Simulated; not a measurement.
**Hf2S: C on a S site**

What does C on a S site do to the electrons of Hf2S (P6_3/mmc host)? The defect is relaxed in a supercell and its densities are compared with the perfect crystal's.

Computed with an electronic-structure code (DFT PBE, scalar-relativistic, plane waves, PAW, unless a step's input says otherwise).

## Step 1: Starting point

Symmetry: P6_3/mmc, No. 194, hexagonal system. Conventional cell: a = 3.374 Å, b = 3.374 Å, c = 11.717 Å, α = 90.00°, β = 90.00°, γ = 120.00°. Around Hf (site symmetry 3m) lie 3 S at 2.62 Å. Around S (site symmetry -6m2) lie 6 Hf at 2.62 Å.

Structure file:

```xyz
54
Lattice="10.1228 0.0000 0.0000 -5.0614 8.7666 0.0000 0.0000 0.0000 11.7174" Properties=species:S:1:pos:R:3 pbc="T T T"
Hf    1.6871    0.9741   10.5435
Hf    0.0000    3.8963   10.5435
Hf   -1.6871    6.8185   10.5435
Hf    5.0614    0.9741   10.5435
Hf    3.3743    3.8963   10.5435
Hf    1.6871    6.8185   10.5435
Hf    8.4357    0.9741   10.5435
Hf    6.7486    3.8963   10.5435
Hf    5.0614    6.8185   10.5435
Hf    0.0000    1.9481    4.6848
Hf   -1.6871    4.8703    4.6848
Hf   -3.3743    7.7926    4.6848
Hf    3.3743    1.9481    4.6848
Hf    1.6871    4.8703    4.6848
Hf    0.0000    7.7926    4.6848
Hf    6.7486    1.9481    4.6848
Hf    5.0614    4.8703    4.6848
Hf    3.3743    7.7926    4.6848
Hf    1.6871    0.9741    7.0326
Hf    0.0000    3.8963    7.0326
Hf   -1.6871    6.8185    7.0326
Hf    5.0614    0.9741    7.0326
Hf    3.3743    3.8963    7.0326
Hf    1.6871    6.8185    7.0326
Hf    8.4357    0.9741    7.0326
Hf    6.7486    3.8963    7.0326
Hf    5.0614    6.8185    7.0326
Hf    0.0000    1.9481    1.1739
Hf   -1.6871    4.8703    1.1739
Hf   -3.3743    7.7926    1.1739
Hf    3.3743    1.9481    1.1739
Hf    1.6871    4.8703    1.1739
Hf    0.0000    7.7926    1.1739
Hf    6.7486    1.9481    1.1739
Hf    5.0614    4.8703    1.1739
Hf    3.3743    7.7926    1.1739
S     0.0000    0.0000    8.7881
S    -1.6871    2.9222    8.7881
S    -3.3743    5.8444    8.7881
S     3.3743    0.0000    8.7881
S     1.6871    2.9222    8.7881
S     0.0000    5.8444    8.7881
S     6.7486    0.0000    8.7881
S     5.0614    2.9222    8.7881
S     3.3743    5.8444    8.7881
S     0.0000    0.0000    2.9294
S    -1.6871    2.9222    2.9294
S    -3.3743    5.8444    2.9294
S     3.3743    0.0000    2.9294
S     1.6871    2.9222    2.9294
S     0.0000    5.8444    2.9294
S     6.7486    0.0000    2.9294
S     5.0614    2.9222    2.9294
S     3.3743    5.8444    2.9294
```

The runs take a perfect supercell of 54 atoms; the defect goes to fractional position (0.000, 0.000, 0.750).

## Step 2: The perfect supercell

File input.yaml:

```yaml
crystal:
  lattice:
    - [10.122821, 0.0, 0.0]
    - [-5.061411, 8.76662, 0.0]
    - [0.0, 0.0, 11.717407]
  atoms:
    - { symbol: Hf, position: [0.222222, 0.111111, 0.899812] }
    - { symbol: Hf, position: [0.222222, 0.444444, 0.899812] }
    - { symbol: Hf, position: [0.222222, 0.777778, 0.899812] }
    - { symbol: Hf, position: [0.555556, 0.111111, 0.899812] }
    - { symbol: Hf, position: [0.555556, 0.444444, 0.899812] }
    - { symbol: Hf, position: [0.555556, 0.777778, 0.899812] }
    - { symbol: Hf, position: [0.888889, 0.111111, 0.899812] }
    - { symbol: Hf, position: [0.888889, 0.444444, 0.899812] }
    - { symbol: Hf, position: [0.888889, 0.777778, 0.899812] }
    - { symbol: Hf, position: [0.111111, 0.222222, 0.399812] }
    - { symbol: Hf, position: [0.111111, 0.555556, 0.399812] }
    - { symbol: Hf, position: [0.111111, 0.888889, 0.399812] }
    - { symbol: Hf, position: [0.444444, 0.222222, 0.399812] }
    - { symbol: Hf, position: [0.444444, 0.555556, 0.399812] }
    - { symbol: Hf, position: [0.444444, 0.888889, 0.399812] }
    - { symbol: Hf, position: [0.777778, 0.222222, 0.399812] }
    - { symbol: Hf, position: [0.777778, 0.555556, 0.399812] }
    - { symbol: Hf, position: [0.777778, 0.888889, 0.399812] }
    - { symbol: Hf, position: [0.222222, 0.111111, 0.600188] }
    - { symbol: Hf, position: [0.222222, 0.444444, 0.600188] }
    - { symbol: Hf, position: [0.222222, 0.777778, 0.600188] }
    - { symbol: Hf, position: [0.555556, 0.111111, 0.600188] }
    - { symbol: Hf, position: [0.555556, 0.444444, 0.600188] }
    - { symbol: Hf, position: [0.555556, 0.777778, 0.600188] }
    - { symbol: Hf, position: [0.888889, 0.111111, 0.600188] }
    - { symbol: Hf, position: [0.888889, 0.444444, 0.600188] }
    - { symbol: Hf, position: [0.888889, 0.777778, 0.600188] }
    - { symbol: Hf, position: [0.111111, 0.222222, 0.100188] }
    - { symbol: Hf, position: [0.111111, 0.555556, 0.100188] }
    - { symbol: Hf, position: [0.111111, 0.888889, 0.100188] }
    - { symbol: Hf, position: [0.444444, 0.222222, 0.100188] }
    - { symbol: Hf, position: [0.444444, 0.555556, 0.100188] }
    - { symbol: Hf, position: [0.444444, 0.888889, 0.100188] }
    - { symbol: Hf, position: [0.777778, 0.222222, 0.100188] }
    - { symbol: Hf, position: [0.777778, 0.555556, 0.100188] }
    - { symbol: Hf, position: [0.777778, 0.888889, 0.100188] }
    - { symbol: S, position: [0.0, 0.0, 0.75] }
    - { symbol: S, position: [0.0, 0.333333, 0.75] }
    - { symbol: S, position: [0.0, 0.666667, 0.75] }
    - { symbol: S, position: [0.333333, 0.0, 0.75] }
    - { symbol: S, position: [0.333333, 0.333333, 0.75] }
    - { symbol: S, position: [0.333333, 0.666667, 0.75] }
    - { symbol: S, position: [0.666667, 0.0, 0.75] }
    - { symbol: S, position: [0.666667, 0.333333, 0.75] }
    - { symbol: S, position: [0.666667, 0.666667, 0.75] }
    - { symbol: S, position: [0.0, 0.0, 0.25] }
    - { symbol: S, position: [0.0, 0.333333, 0.25] }
    - { symbol: S, position: [0.0, 0.666667, 0.25] }
    - { symbol: S, position: [0.333333, 0.0, 0.25] }
    - { symbol: S, position: [0.333333, 0.333333, 0.25] }
    - { symbol: S, position: [0.333333, 0.666667, 0.25] }
    - { symbol: S, position: [0.666667, 0.0, 0.25] }
    - { symbol: S, position: [0.666667, 0.333333, 0.25] }
    - { symbol: S, position: [0.666667, 0.666667, 0.25] }
basis:
  ecutwfc: 420
  fft_grid_basis: typed
kpoints:
  mp_grid: { grid: [3, 3, 1] }
hamiltonian:
  xc: pbe
  pseudopotentials: { kind: paw }
scf:
  occupations: { method: gaussian, width: 0.05 }
output:
  forces: true
  stress: false
  eigenvalues: true
  bader: false
  write_density: true
  volumetric_format: npy
```

Started as:

```console
> dft run input.yaml --threads 8 --pin off --max-ram 16384MiB --backend cpu --events-out ev --progress --plain --runs-dir out
```

Output, cut to the lines that bear on the results:

```text
Warning: the atoms were moved onto the symmetric positions of the space group found under crystal.symmetry.tolerance 1.0e-5 (fractional; no operation is sought that the atoms, as they stand in a round, miss by more than twice it, and no atom is moved by as much as it), and the run uses [...]
Warning: RAYON_NUM_THREADS=8 ignored (pool sized by the plan → 8); use --threads N
[...]
Pseudopotentials: kind: paw
Pseudopotential: Hf, paw, valence charge 26, recommended cutoff 420 eV (normal), Hf.paw
Pseudopotential: S, paw, valence charge 6, recommended cutoff 420 eV (normal), S.paw
Functional definition: PBE
[...]
Crystal: 54 atoms, lattice volume = 1039.837 Å³
Basis set: ecut = 420 eV, 20271 PW (Γ), exchange–correlation on 144×144×160 points (8 copies of the dense FFT grid, shifted against one another)
[...]
SCF iter   8: F=-582260.281811 eV  HF=-582260.281811 eV  |F-HF|=8.15e-10  |Δ(HF+E_count)|=   1.10e-7  Δρ=8.12e-7  dr2=6.14e-9  ethr=9.58e-12  ⟨swp⟩=9.3  Hψ=7454  notcnv=0
[...]
SCF converged after 8 iterations
Free energy (F): -582260.281811 eV
[...]
E sigma→0 (E₀):  -582260.271573 eV
Entropy (-TS):   -0.020476 eV (-0.379 meV/atom)
Fermi energy:    18.498430 eV
[...]
--- Forces (eV/Å), atoms counted from 1 ---
  atom   1  Hf     0.00000000    -0.00000000     0.07336381
  atom   2  Hf     0.00000000    -0.00000000     0.07336381
  atom   3  Hf    -0.00000000    -0.00000000     0.07336381
  atom   4  Hf    -0.00000000    -0.00000000     0.07336381
  atom   5  Hf     0.00000000    -0.00000000     0.07336381
  atom   6  Hf    -0.00000000    -0.00000000     0.07336381
  atom   7  Hf     0.00000000    -0.00000000     0.07336381
  atom   8  Hf     0.00000000    -0.00000000     0.07336381
[...]
--- Band table (eV) ---
[...]
```

It took 9.1 s on 8 threads of AMD EPYC 9R45 (Zen 5), shared host; peak memory 7.4 GiB.

## Step 3: Relaxing the defect cell


input.yaml, as its differences from that of step 2:

```diff
@@ -6,3 +6,3 @@
   atoms:
-    - { symbol: Hf, position: [0.222222, 0.111111, 0.899812] }
+    - { symbol: Hf, position: [0.2173685984, 0.1068049479, 0.9003518293], spin: 0.5 }
     - { symbol: Hf, position: [0.222222, 0.444444, 0.899812] }
@@ -12,5 +12,5 @@
     - { symbol: Hf, position: [0.555556, 0.777778, 0.899812] }
-    - { symbol: Hf, position: [0.888889, 0.111111, 0.899812] }
+    - { symbol: Hf, position: [0.888276335, 0.1147280831, 0.8986664779], spin: 0.5 }
     - { symbol: Hf, position: [0.888889, 0.444444, 0.899812] }
-    - { symbol: Hf, position: [0.888889, 0.777778, 0.899812] }
+    - { symbol: Hf, position: [0.8912326328, 0.7773505111, 0.8985648802], spin: 0.5 }
     - { symbol: Hf, position: [0.111111, 0.222222, 0.399812] }
@@ -24,3 +24,3 @@
     - { symbol: Hf, position: [0.777778, 0.888889, 0.399812] }
-    - { symbol: Hf, position: [0.222222, 0.111111, 0.600188] }
+    - { symbol: Hf, position: [0.2247113323, 0.1123740002, 0.5952816353], spin: 0.5 }
     - { symbol: Hf, position: [0.222222, 0.444444, 0.600188] }
@@ -30,5 +30,5 @@
     - { symbol: Hf, position: [0.555556, 0.777778, 0.600188] }
-    - { symbol: Hf, position: [0.888889, 0.111111, 0.600188] }
+    - { symbol: Hf, position: [0.894811934, 0.1090156876, 0.5955034871], spin: 0.5 }
     - { symbol: Hf, position: [0.888889, 0.444444, 0.600188] }
-    - { symbol: Hf, position: [0.888889, 0.777778, 0.600188] }
+    - { symbol: Hf, position: [0.8948100858, 0.7834247617, 0.6046597229], spin: 0.5 }
     - { symbol: Hf, position: [0.111111, 0.222222, 0.100188] }
@@ -42,3 +42,3 @@
     - { symbol: Hf, position: [0.777778, 0.888889, 0.100188] }
-    - { symbol: S, position: [0.0, 0.0, 0.75] }
+    - { symbol: C, position: [-0.0045483395, -0.0048543005, 0.7493309859], spin: 0.5 }
     - { symbol: S, position: [0.0, 0.333333, 0.75] }
@@ -60,2 +60,4 @@
     - { symbol: S, position: [0.666667, 0.666667, 0.25] }
+magnetization:
+  spin_polarized: true
 basis:
@@ -73,5 +75,10 @@
   stress: false
-  eigenvalues: true
+  eigenvalues: false
   bader: false
-  write_density: true
+  write_density: false
   volumetric_format: npy
+  populations: true
+relax:
+  adjacent_minimum: "off"
+  max_steps: 30
+  f_tol: 0.05
```

Started as:

```console
> dft run input.yaml --threads 8 --pin off --max-ram 16384MiB --backend cpu --events-out ev --progress --plain --runs-dir out
```

Output:

```text
settings of this run that can trade accuracy for cost: output.eigenvalues: false. Do not mix this run's numbers with those of runs without the same settings; the input reference describes each key
Warning: RAYON_NUM_THREADS=8 ignored (pool sized by the plan → 8); use --threads N
Engine: dft, x86_64-unknown-linux-gnu
Pseudopotentials: kind: paw
Pseudopotential: Hf, paw, valence charge 26, recommended cutoff 420 eV (normal), Hf.paw
Pseudopotential: C, paw, valence charge 4, recommended cutoff 420 eV (normal), C.paw
Pseudopotential: S, paw, valence charge 6, recommended cutoff 420 eV (normal), S.paw
Functional definition: PBE
  parameter kappa = 0.804
  parameter beta = 0.06672455060314922
  exchange = pbe_x(kappa = kappa, mu = beta*pi^2/3)
  correlation = pbe_c(beta = beta)
Crystal: 54 atoms, lattice volume = 1039.837 Å³
Basis set: ecut = 420 eV, 20271 PW (Γ), exchange–correlation on 144×144×160 points (8 copies of the dense FFT grid, shifted against one another)
Bands: 628, of which v1, the nominal top of the filled ones, is band 521 counted from 1 (520 counted from 0)
Symmetry: 1 space group operations
Space group: P1 (ITA 1), of the structure as read, at distance tolerance 1.0e-4 Å
Magnetic group: BNS 1.1 (UNI 1), of the structure as read, at distance tolerance 1.0e-4 Å
k-points: 5 of 9 (time reversal used)
Non-local potential: Hf, projectors of the file, l = 0: 3, l = 1: 2, l = 2: 2, l = 3: 3
Non-local potential: C, projectors of the file, l = 0: 2, l = 1: 2, l = 2: 1
Non-local potential: S, projectors of the file, l = 0: 2, l = 1: 2, l = 2: 2
PAW form: soft (Blöchl's): semilocal exchange-correlation on the pseudo side does not see the compensation charge
PAW one-centre angular grid: Hf, 590 points (default); XC on 64 Gauss nodes
PAW one-centre angular grid: C, 110 points (default); XC on 64 Gauss nodes
PAW one-centre angular grid: S, 110 points (default); XC on 64 Gauss nodes
Initial density: superposition of atomic densities (chi_scale 0.1, normalization cell, long waves kept (reshape's long-wave potential 0.12 eV rms))
Starting moments: Σ|m| = 3.5 μB on 7 of 54 sites
Initial wavefunctions: pseudopotential atomic-orbital guess
Functional: x = pbe(κ = 0.804, μ = 0.2195149727645171), c = pbe(β = 0.06672455060314922)
SCF iter   1: F=—  HF=-581654.521316 eV  |F-HF|=—  |Δ(HF+E_count)|=         —  Δρ=3.44e-2 (↑3.42e-2 ↓3.44e-2)  dr2=2.42e2  dr2_m=1.44e-1  M=0.347 μB ∫|m|=1.664 μB  β_m=0.30  ethr=3.10e-3  ⟨swp⟩=5.2  Hψ=18353  notcnv=0  defer=98
Mixer restart at iter 1: flushing history
preconditioner: auto → Kerker (q_TF=auto, 2.729 Å⁻¹)  [metal: Δε(μ)=0.038 eV  Ē_g=16.992 eV  σ=0.050 eV  W_gap=0.41  n_scr=364 (ndim 8)  ℏωp=35.9 eV  f_vac=0.000  D(μ)=13.18/eV (n_scr^D=58)]
spin=Collinear: Kerker preconditioning applied to the charge; magnetization (m = ρ↑ − ρ↓) channel mixes plain (no charge-response kernel on spin).
SCF iter   2: F=—  HF=-581638.255374 eV  |F-HF|=—  |Δ(HF+E_count)|=    1.63e1  Δρ=2.61e-2 (↑2.57e-2 ↓2.61e-2)  dr2=1.55e2  dr2_m=8.07e-2  M=0.750 μB ∫|m|=1.296 μB  β_m=0.65  ethr=3.10e-3  ⟨swp⟩=2.0  Hψ=7377  notcnv=0  defer=917
SCF iter   3: F=—  HF=-581608.584573 eV  |F-HF|=—  |Δ(HF+E_count)|=    2.97e1  Δρ=8.19e-3 (↑7.99e-3 ↓8.19e-3)  dr2=1.28e1  dr2_m=4.51e-3  M=0.176 μB ∫|m|=0.480 μB  β_m=0.79  ethr=3.10e-3  ⟨swp⟩=3.3  Hψ=10961  notcnv=0  defer=917
SCF iter   4: F=—  HF=-581606.324004 eV  |F-HF|=—  |Δ(HF+E_count)|=    2.26e0  Δρ=4.61e-3 (↑4.48e-3 ↓4.61e-3)  dr2=9.31e-1  dr2_m=1.18e-3  M=-0.027 μB ∫|m|=0.098 μB  β_m=0.65  ethr=1.23e-3  ⟨swp⟩=3.0  Hψ=10804  notcnv=0  defer=970
SCF iter   5: F=—  HF=-581605.561061 eV  |F-HF|=—  |Δ(HF+E_count)|=   7.63e-1  Δρ=2.74e-3 (↑2.62e-3 ↓2.74e-3)  dr2=4.26e-1  dr2_m=6.97e-4  M=-0.020 μB ∫|m|=0.074 μB  β_m=0.76  ethr=8.94e-5  ⟨swp⟩=2.0  Hψ=11580  notcnv=0  defer=970
SCF iter   6: F=—  HF=-581605.582906 eV  |F-HF|=—  |Δ(HF+E_count)|=   2.18e-2  Δρ=8.75e-4 (↑8.41e-4 ↓8.75e-4)  dr2=9.62e-2  dr2_m=5.00e-5  M=0.019 μB ∫|m|=0.041 μB  β_m=0.88  ethr=4.09e-5  ⟨swp⟩=2.0  Hψ=10084  notcnv=0  defer=970
[... 128 lines left out ...]
    - { symbol: Hf, position: [0.11042400140689948, 0.22060154420482128, 0.09838914116653515] }
    - { symbol: Hf, position: [0.11030853867218529, 0.5550842916125154, 0.1006568542546073] }
    - { symbol: Hf, position: [0.11044924577615134, 0.8896642306294624, 0.09840905038066965] }
    - { symbol: Hf, position: [0.44186767586786846, 0.22084537497316606, 0.09699796271164089] }
    - { symbol: Hf, position: [0.44501293530161257, 0.5550791773950279, 0.10065992137234268] }
    - { symbol: Hf, position: [0.4450163424700055, 0.8897926463001576, 0.10066314800334368] }
    - { symbol: Hf, position: [0.7792448048739505, 0.2208541969582608, 0.09700364723113486] }
    - { symbol: Hf, position: [0.7792591084104556, 0.5582362112562166, 0.0969886109563013] }
    - { symbol: Hf, position: [0.7795139605801507, 0.889688327896527, 0.09839808121639881] }
    - { symbol: C, position: [0.00010182551690904616, -3.9523051148104165e-5, 0.7498304366347235] }
    - { symbol: S, position: [0.0015810633431235788, 0.3354448338450649, 0.7498272125051905] }
    - { symbol: S, position: [0.0015737271122747698, 0.6659339834366449, 0.7498626072347397] }
    - { symbol: S, position: [0.3341338638179333, -0.0014977237821843996, 0.749858038929693] }
    - { symbol: S, position: [0.33413052697169177, 0.3354405702997049, 0.7498608681029257] }
    - { symbol: S, position: [0.33348268204609616, 0.666651566107439, 0.7498445889233688] }
    - { symbol: S, position: [0.6646456639817311, -0.0014920056384204313, 0.7498454618666529] }
    - { symbol: S, position: [0.6667779615339308, 0.33330256502986805, 0.7498717407021668] }
    - { symbol: S, position: [0.664646796276464, 0.6659413523386498, 0.7498763288139625] }
    - { symbol: S, position: [0.00014306812648003152, -3.4889390746534023e-6, 0.2498452550527705] }
    - { symbol: S, position: [-0.0011261140326301045, 0.33102079380111477, 0.24984689494302204] }
    - { symbol: S, position: [-0.0011471072357027157, 0.6676944321217624, 0.24986577498875892] }
    - { symbol: S, position: [0.3324007742503509, 0.0012473534243943318, 0.24988503648978982] }
    - { symbol: S, position: [0.3324032005025695, 0.3310134652150848, 0.24985191242126015] }
    - { symbol: S, position: [0.33345890731737626, 0.6666560224484731, 0.24986900176434634] }
    - { symbol: S, position: [0.669082265850508, 0.0012335878922961603, 0.24987225139025773] }
    - { symbol: S, position: [0.6667897296736899, 0.33332669566613965, 0.24986669998635444] }
    - { symbol: S, position: [0.6690856153666, 0.6676886141567026, 0.24985064085835645] }
--- Löwdin populations: 54 sites ---
  site symbol       q [e]    m [muB]
     0     Hf     25.6773    -0.0000
     1     Hf     25.7907     0.0000
     2     Hf     25.7907     0.0000
     3     Hf     25.8106    -0.0000
     4     Hf     25.8106    -0.0000
     5     Hf     25.7907     0.0000
     6     Hf     25.6772     0.0000
     7     Hf     25.8106     0.0000
     8     Hf     25.6773     0.0000
     9     Hf     25.7875    -0.0000
    10     Hf     25.7976     0.0000
    11     Hf     25.7875     0.0000
    12     Hf     25.7780     0.0000
    13     Hf     25.7976    -0.0000
    14     Hf     25.7975    -0.0000
    15     Hf     25.7781    -0.0000
    16     Hf     25.7780     0.0000
    17     Hf     25.7875    -0.0000
    18     Hf     25.6773     0.0000
    19     Hf     25.7907     0.0000
    20     Hf     25.7907    -0.0000
    21     Hf     25.8105    -0.0000
    22     Hf     25.8106     0.0000
    23     Hf     25.7907     0.0000
    24     Hf     25.6773     0.0000
    25     Hf     25.8106     0.0000
    26     Hf     25.6772     0.0000
    27     Hf     25.7875    -0.0000
    28     Hf     25.7976     0.0000
    29     Hf     25.7875    -0.0000
    30     Hf     25.7780     0.0000
    31     Hf     25.7975    -0.0000
    32     Hf     25.7975    -0.0000
    33     Hf     25.7780    -0.0000
    34     Hf     25.7780     0.0000
    35     Hf     25.7874    -0.0000
    36      C      4.8625    -0.0000
    37      S      6.1452    -0.0000
    38      S      6.1452    -0.0000
    39      S      6.1453    -0.0000
    40      S      6.1453    -0.0000
    41      S      6.1626    -0.0000
    42      S      6.1452    -0.0000
    43      S      6.1655    -0.0000
    44      S      6.1452    -0.0000
    45      S      6.1620    -0.0000
    46      S      6.1718     0.0000
    47      S      6.1718    -0.0000
    48      S      6.1718    -0.0000
    49      S      6.1718     0.0000
    50      S      6.1667    -0.0000
    51      S      6.1718    -0.0000
    52      S      6.2041    -0.0000
    53      S      6.1718    -0.0000
  spilling = 0.004342 (of n_electrons = 1042.000000)
settings of this run that can trade accuracy for cost: output.eigenvalues: false. Do not mix this run's numbers with those of runs without the same settings; the input reference describes each key
```

Run time: 6.2 min. Hardware: 8 threads of AMD EPYC 9R45 (Zen 5), shared host; peak memory 8.2 GiB.

```csv
step,energy from step 1 (eV),largest force component (eV/Å)
1,0.000,1.867
2,-1.040,0.311
3,-1.133,0.060
4,-1.135,0.008
```

(Part 1 of 3 ends here.)
